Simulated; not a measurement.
# InMe3 (C3H9In): a spread of methods and bases

Aim: run InMe3 (C3H9In) under a spread of inputs, and see what each costs and gives.

The runs use an electronic-structure code, Gaussian basis; the settings change from run to run.

1 further run of the same task is left out (set aside as unsound or not needed). Runs told in other sessions of the task aren't counted.

**1. The molecule**

An earlier r2SCAN-D4/def2-SVP relaxation fixed the geometry. In takes a core potential in def2 sets; no spin-orbit term is included.

13 atoms, charge 0, spin multiplicity 1.

Atoms are counted from 1 here; the program's logs count them from 0.

Bond lengths: In1–C2 2.180 Å, In1–C6 2.180 Å, In1–C10 2.180 Å, C2–H3 1.100 Å, C2–H4 1.102 Å, C2–H5 1.102 Å, C6–H7 1.102 Å, C6–H8 1.102 Å, C6–H9 1.100 Å, C10–H11 1.100 Å, C10–H12 1.102 Å, C10–H13 1.102 Å. Angles: C2–In1–C6 120.0°, C2–In1–C10 120.0°, C6–In1–C10 120.1°, In1–C2–H3 112.3°, In1–C2–H4 109.8°, In1–C2–H5 110.1°, H3–C2–H4 108.6°, H3–C2–H5 108.8°, H4–C2–H5 107.2°, In1–C6–H7 109.7°, In1–C6–H8 110.1°, In1–C6–H9 112.2°, H7–C6–H8 107.2°, H7–C6–H9 108.6°, H8–C6–H9 108.8°, In1–C10–H11 112.3°, In1–C10–H12 109.8°, In1–C10–H13 110.0° and more.

**2. B2PLYP/def2-mTZVPP**

This run has charge -1, multiplicity 2, finite nuclei.

Input file in.yaml:

```yaml
crystal:
  periodic: [false, false, false]
  atoms:
    - {symbol: In, position_ang: [-0.000994, -0.000212, -0.006337]}
    - {symbol: C, position_ang: [2.178589, -0.016310, -0.014456]}
    - {symbol: H, position_ang: [2.588001, -1.035857, -0.067190]}
    - {symbol: H, position_ang: [2.558157, 0.467852, 0.900341]}
    - {symbol: H, position_ang: [2.557779, 0.562998, -0.871884]}
    - {symbol: C, position_ang: [-1.075293, 1.896232, -0.003829]}
    - {symbol: H, position_ang: [-1.662735, 1.990061, 0.924342]}
    - {symbol: H, position_ang: [-1.786182, 1.930411, -0.845213]}
    - {symbol: H, position_ang: [-0.397061, 2.759032, -0.077712]}
    - {symbol: C, position_ang: [-1.103813, -1.880081, 0.011341]}
    - {symbol: H, position_ang: [-2.192211, -1.725822, -0.026558]}
    - {symbol: H, position_ang: [-0.860425, -2.446721, 0.925086]}
    - {symbol: H, position_ang: [-0.803811, -2.501605, -0.847931]}
basis:
  gaussian: {orbitals: def2-mTZVPP, nuclear_model: gaussian}
total_charge: -1
magnetization: {spin_polarized: true, initial_magnetization: 1}
hamiltonian: {xc: {name: B2PLYP}}
output: {forces: true}
```

Run with:

```
$ dft run in.yaml --threads 4 --pin off --events-out ev --progress --plain --max-ram 3916MiB
```

The program printed (excerpt; [...] marks lines left out):

```text
Functional definition: B2PLYP
  name "B2PLYP"
  cite "Grimme, J. Chem. Phys. 124, 034108 (2006) doi:10.1063/1.2148954"
  cite "Becke, Phys. Rev. A 38, 3098 (1988) doi:10.1103/PhysRevA.38.3098"
  cite "Lee, Yang & Parr, Phys. Rev. B 37, 785 (1988) doi:10.1103/PhysRevB.37.785"
[...]
1404 factors; integrals over basis functions are off by at most 1.3e-3 eV
[...]
mean field -8415.12285162 eV, -309.2500608219 hartree, gradient 7.1e-6 eV, S^2 0.754406; 4 other end points of the search recorded, 0 dependent functions left out
7 core orbitals not correlated: weight in the atoms' cores, before any rotation towards them, 1.000 or more for the frozen orbitals, at most 0.000 for the correlated occupied ones
reference -8415.12307253 eV, -309.2500689403 hartree; 18, 17 occupied and 113, 114 virtual orbitals, 1404 factors
second order -20.45772163 eV of doubles, -0.00000000 eV of singles
[...]
Total energy: -8420.64665737 eV, -309.4530569392 hartree
Atom 0 at    -0.000994    -0.000212    -0.006337 Å, force    -0.001008    -0.000082    -0.056424 eV/Å
Atom 1 at     2.178589    -0.016310    -0.014456 Å, force     0.886893     0.337288     0.065570 eV/Å
Atom 2 at     2.588001    -1.035857    -0.067190 Å, force    -0.104452     0.275917     0.003038 eV/Å
Atom 3 at     2.558157     0.467852     0.900341 Å, force    -0.071367    -0.265014    -0.323782 eV/Å
Atom 4 at     2.557779     0.562998    -0.871884 Å, force    -0.081517    -0.295762     0.270175 eV/Å
Atom 5 at    -1.075293     1.896232    -0.003829 Å, force    -0.731570     0.601719     0.087443 eV/Å
Atom 6 at    -1.662735     1.990061     0.924342 Å, force     0.256749     0.068096    -0.332981 eV/Å
Atom 7 at    -1.786182     1.930411    -0.845213 Å, force     0.303016     0.077378     0.260533 eV/Å
Atom 8 at    -0.397061     2.759032    -0.077712 Å, force    -0.187505    -0.227876     0.006322 eV/Å
Atom 9 at    -1.103813    -1.880081     0.011341 Å, force    -0.148884    -0.937255     0.063149 eV/Å
Atom 10 at    -2.192211    -1.725822    -0.026558 Å, force     0.290911    -0.047066     0.001475 eV/Å
Atom 11 at    -0.860425    -2.446721     0.925086 Å, force    -0.198926     0.193465    -0.319263 eV/Å
Atom 12 at    -0.803811    -2.501605    -0.847931 Å, force    -0.212340     0.219192     0.274745 eV/Å
Dipole moment:    -0.000053     0.000017     0.012242 e Å
```

Run time: 18 s. Hardware: 4 threads of AMD EPYC 7R43, shared host; peak memory 0.88 GiB.

Largest force 0.951 eV/Å, ⟨S²⟩ 0.754.

**3. SVWN5/def2-SVP**

Options: atoms shaken by 0.03 Å, the search for lower states set to off.

Input file in.yaml:

```yaml
crystal:
  periodic: [false, false, false]
  atoms:
    - {symbol: In, position_ang: [-0.031803, 0.012181, -0.030018]}
    - {symbol: C, position_ang: [2.228182, -0.022789, 0.035970]}
    - {symbol: H, position_ang: [2.572049, -1.022757, -0.047336]}
    - {symbol: H, position_ang: [2.572356, 0.462434, 0.899750]}
    - {symbol: H, position_ang: [2.477221, 0.544998, -0.881672]}
    - {symbol: C, position_ang: [-1.088453, 1.898413, -0.035468]}
    - {symbol: H, position_ang: [-1.653237, 1.964128, 0.909624]}
    - {symbol: H, position_ang: [-1.785899, 1.935236, -0.832527]}
    - {symbol: H, position_ang: [-0.414983, 2.734306, -0.067950]}
    - {symbol: C, position_ang: [-1.118027, -1.863904, -0.024663]}
    - {symbol: H, position_ang: [-2.197698, -1.699532, -0.054235]}
    - {symbol: H, position_ang: [-0.826349, -2.399442, 0.875975]}
    - {symbol: H, position_ang: [-0.833357, -2.504195, -0.858784]}
basis:
  gaussian: {orbitals: def2-SVP}
hamiltonian: {xc: {name: SVWN5}}
scf: {lower_state_search: off}
```

The command is unchanged.

The program printed (excerpt; [...] marks lines left out):

```text
Functional definition: SVWN5
  name "SVWN5"
  cite "Dirac, Proc. Camb. Phil. Soc. 26, 376 (1930) doi:10.1017/S0305004100016108"
  cite "Slater, Phys. Rev. 81, 385 (1951) doi:10.1103/PhysRev.81.385"
  cite "Vosko, Wilk & Nusair, Can. J. Phys. 58, 1200 (1980) doi:10.1139/p80-159"
[...]
1312 factors; their error is unknown
[...]
mean field -8388.32023339 eV, -308.2650827694 hartree, gradient 3.0e-6 eV, S^2 0.000000; 0 other end points of the search recorded, 0 dependent functions left out
reference -8388.32027765 eV, -308.2650843958 hartree; 24, 24 occupied and 89, 89 virtual orbitals, 1312 factors
Total energy: -8388.32027765 eV, -308.2650843958 hartree
Checks for a lower state left out: stability, starts, cluster_reference, orbital_swaps, neighbouring_geometries, increment
```

It took 0.66 s on 4 threads of AMD EPYC 7R43, shared host.

**4. B97/def2-mTZVP**

Set apart from the defaults: atoms shaken by 0.08 Å, relativity set to scalar, the search for lower states set to off.

Input file in.yaml:

```yaml
crystal:
  periodic: [false, false, false]
  atoms:
    - {symbol: In, position_ang: [0.111864, -0.080200, -0.031547]}
    - {symbol: C, position_ang: [2.219568, -0.152251, -0.036156]}
    - {symbol: H, position_ang: [2.466974, -1.031787, -0.064432]}
    - {symbol: H, position_ang: [2.624015, 0.466140, 0.940916]}
    - {symbol: H, position_ang: [2.570960, 0.630970, -0.852554]}
    - {symbol: C, position_ang: [-1.038410, 2.000331, -0.074366]}
    - {symbol: H, position_ang: [-1.653174, 2.074009, 0.879309]}
    - {symbol: H, position_ang: [-1.800511, 1.998356, -0.878307]}
    - {symbol: H, position_ang: [-0.341427, 2.676241, -0.077669]}
    - {symbol: C, position_ang: [-1.202934, -1.787381, -0.122239]}
    - {symbol: H, position_ang: [-2.134456, -1.755898, 0.026964]}
    - {symbol: H, position_ang: [-0.905319, -2.436661, 0.842328]}
    - {symbol: H, position_ang: [-0.751489, -2.576727, -0.948330]}
basis:
  gaussian: {orbitals: def2-mTZVP}
hamiltonian: {xc: {name: B97}, pseudopotentials: {relativity: scalar}}
scf: {lower_state_search: off}
output: {forces: true}
```

Same command.

The program printed (excerpt; [...] marks lines left out):

```text
Functional definition: B97
  name "B97"
  cite "Becke, J. Chem. Phys. 107, 8554 (1997) doi:10.1063/1.475007"
[...]
      + integral(e_c_pw_opposite_spin*poly(b97_u_opposite, cos0, cos1, cos2))
[...]
1287 factors; integrals over basis functions are off by at most 1.0e-3 eV
[...]
mean field -8430.16219932 eV, -309.8027466559 hartree, gradient 7.5e-6 eV, S^2 0.000000; 0 other end points of the search recorded, 0 dependent functions left out
[...]
reference -8430.16223101 eV, -309.8027478205 hartree; 24, 24 occupied and 96, 96 virtual orbitals, 1287 factors
Total energy: -8430.16223101 eV, -309.8027478205 hartree
Relativity: scalar
Atom 0 at     0.111864    -0.080200    -0.031547 Å, force    -2.100323     1.659363    -0.157239 eV/Å
Atom 1 at     2.219568    -0.152251    -0.036156 Å, force    -1.206332    13.197435     1.471186 eV/Å
[...]
Atom 5 at    -1.038410     2.000331    -0.074366 Å, force    -4.393406    -5.411484     1.303142 eV/Å
Atom 6 at    -1.653174     2.074009     0.879309 Å, force     0.809231    -0.085013    -0.842844 eV/Å
Atom 7 at    -1.800511     1.998356    -0.878307 Å, force     0.764391     0.244854     0.067516 eV/Å
Atom 8 at    -0.341427     2.676241    -0.077669 Å, force     3.643824     4.277598    -0.431442 eV/Å
Atom 9 at    -1.202934    -1.787381    -0.122239 Å, force     9.754498    -4.254165     0.000219 eV/Å
Atom 10 at    -2.134456    -1.755898     0.026964 Å, force    -7.634354     0.573894     0.013029 eV/Å
Atom 11 at    -0.905319    -2.436661     0.842328 Å, force    -0.162729     1.240439    -1.513789 eV/Å
Atom 12 at    -0.751489    -2.576727    -0.948330 Å, force    -1.766420     1.979034     1.582896 eV/Å
Dipole moment:     0.193528    -0.132938     0.048819 e Å
Checks for a lower state left out: stability, starts, cluster_reference, orbital_swaps, neighbouring_geometries, increment
```

Wall time 3.5 s (4 threads of AMD EPYC 7R43, shared host).

Largest force 13.334 eV/Å, dipole 1.15 D.

**5. RPBE/def2-mTZVPP**

Options: a grid of angular degree 23, D3(BJ) dispersion, relativity set to scalar, the search for lower states set to full.

Input file in.yaml:

```yaml
crystal:
  periodic: [false, false, false]
  atoms:
    - {symbol: In, position_ang: [-0.000994, -0.000212, -0.006337]}
    - {symbol: C, position_ang: [2.178589, -0.016310, -0.014456]}
    - {symbol: H, position_ang: [2.588001, -1.035857, -0.067190]}
    - {symbol: H, position_ang: [2.558157, 0.467852, 0.900341]}
    - {symbol: H, position_ang: [2.557779, 0.562998, -0.871884]}
    - {symbol: C, position_ang: [-1.075293, 1.896232, -0.003829]}
    - {symbol: H, position_ang: [-1.662735, 1.990061, 0.924342]}
    - {symbol: H, position_ang: [-1.786182, 1.930411, -0.845213]}
    - {symbol: H, position_ang: [-0.397061, 2.759032, -0.077712]}
    - {symbol: C, position_ang: [-1.103813, -1.880081, 0.011341]}
    - {symbol: H, position_ang: [-2.192211, -1.725822, -0.026558]}
    - {symbol: H, position_ang: [-0.860425, -2.446721, 0.925086]}
    - {symbol: H, position_ang: [-0.803811, -2.501605, -0.847931]}
basis:
  gaussian: {orbitals: def2-mTZVPP, final_grid: {core_spheres: 8, valence_spheres: 7, degree: 23}}
hamiltonian: {xc: {name: RPBE}, dispersion: d3bj, pseudopotentials: {relativity: scalar}}
scf: {lower_state_search: full}
output: {forces: true}
```

Launched as before.

The program printed (excerpt; [...] marks lines left out):

```text
Functional definition: RPBE
  name "RPBE"
  cite "Hammer, Hansen & Nørskov, Phys. Rev. B 59, 7413 (1999) doi:10.1103/PhysRevB.59.7413"
  cite "Perdew, Burke & Ernzerhof, Phys. Rev. Lett. 77, 3865 (1996) doi:10.1103/PhysRevLett.77.3865"
[...]
1438 factors; their error is unknown
[...]
mean field -8435.75583640 eV, -310.0083090270 hartree, gradient 1.3e-5 eV, S^2 0.000000; 0 other end points of the search recorded, 0 dependent functions left out
[...]
reference -8435.75590133 eV, -310.0083114130 hartree; 24, 24 occupied and 114, 114 virtual orbitals, 1438 factors
Total energy: -8437.12656559 eV, -310.0586823957 hartree
Relativity: scalar
Atom 0 at    -0.000994    -0.000212    -0.006337 Å, force    -0.003732    -0.001486    -0.003306 eV/Å
Atom 1 at     2.178589    -0.016310    -0.014456 Å, force     0.241166     0.012935     0.003086 eV/Å
[...]
Atom 3 at     2.558157     0.467852     0.900341 Å, force    -0.045443    -0.021208    -0.036699 eV/Å
Atom 4 at     2.557779     0.562998    -0.871884 Å, force    -0.046250    -0.026698     0.033236 eV/Å
Atom 5 at    -1.075293     1.896232    -0.003829 Å, force    -0.125903     0.191899     0.002732 eV/Å
Atom 6 at    -1.662735     1.990061     0.924342 Å, force     0.039265    -0.026755    -0.036869 eV/Å
Atom 7 at    -1.786182     1.930411    -0.845213 Å, force     0.045394    -0.023522     0.032346 eV/Å
Atom 8 at    -0.397061     2.759032    -0.077712 Å, force    -0.007072    -0.071419     0.002457 eV/Å
Atom 9 at    -1.103813    -1.880081     0.011341 Å, force    -0.099907    -0.202901     0.003076 eV/Å
Atom 10 at    -2.192211    -1.725822    -0.026558 Å, force     0.066174     0.031780     0.001366 eV/Å
Atom 11 at    -0.860425    -2.446721     0.925086 Å, force    -0.000966     0.044850    -0.035284 eV/Å
Atom 12 at    -0.803811    -2.501605    -0.847931 Å, force    -0.002161     0.049794     0.033032 eV/Å
Dipole moment:    -0.000359    -0.000074     0.002043 e Å
```

Run time: 1.5 s. Hardware: 4 threads of AMD EPYC 7R43, shared host.

Largest force 0.242 eV/Å, dipole 0.01 D.

**6. All runs side by side**

| level | charge | multiplicity | geometry | functions | energy (eV) | time |
| --- | --- | --- | --- | --- | --- | --- |
| B2PLYP/def2-mTZVPP | -1 | 2 | relaxed | 138 | -8420.647 | 18 s |
| SVWN5/def2-SVP | 0 | 1 | shaken | 113 | -8388.320 | 0.66 s |
| B97/def2-mTZVP | 0 | 1 | shaken | 120 | -8430.162 | 3.5 s |
| RPBE/def2-mTZVPP | 0 | 1 | relaxed | 138 | -8437.127 | 1.5 s |

**7. Results**

| quantity | value |
| --- | --- |
| runs | 4 |
| quickest | SVWN5/def2-SVP, 0.66 s |
| slowest | B2PLYP/def2-mTZVPP, 18 s |

In words: The runs differ in state or geometry as well as level, so their energies can't be set against each other. Run time spans a factor of 27, from SVWN5/def2-SVP to B2PLYP/def2-mTZVPP. The jobs differ in tasks and options as well as level. At the r2SCAN-D4/def2-SVP geometry and in the same state, the sound runs without point charges leave forces up to 0.24 eV/Å (RPBE/def2-mTZVPP), against 13.3 eV/Å where the atoms were moved.
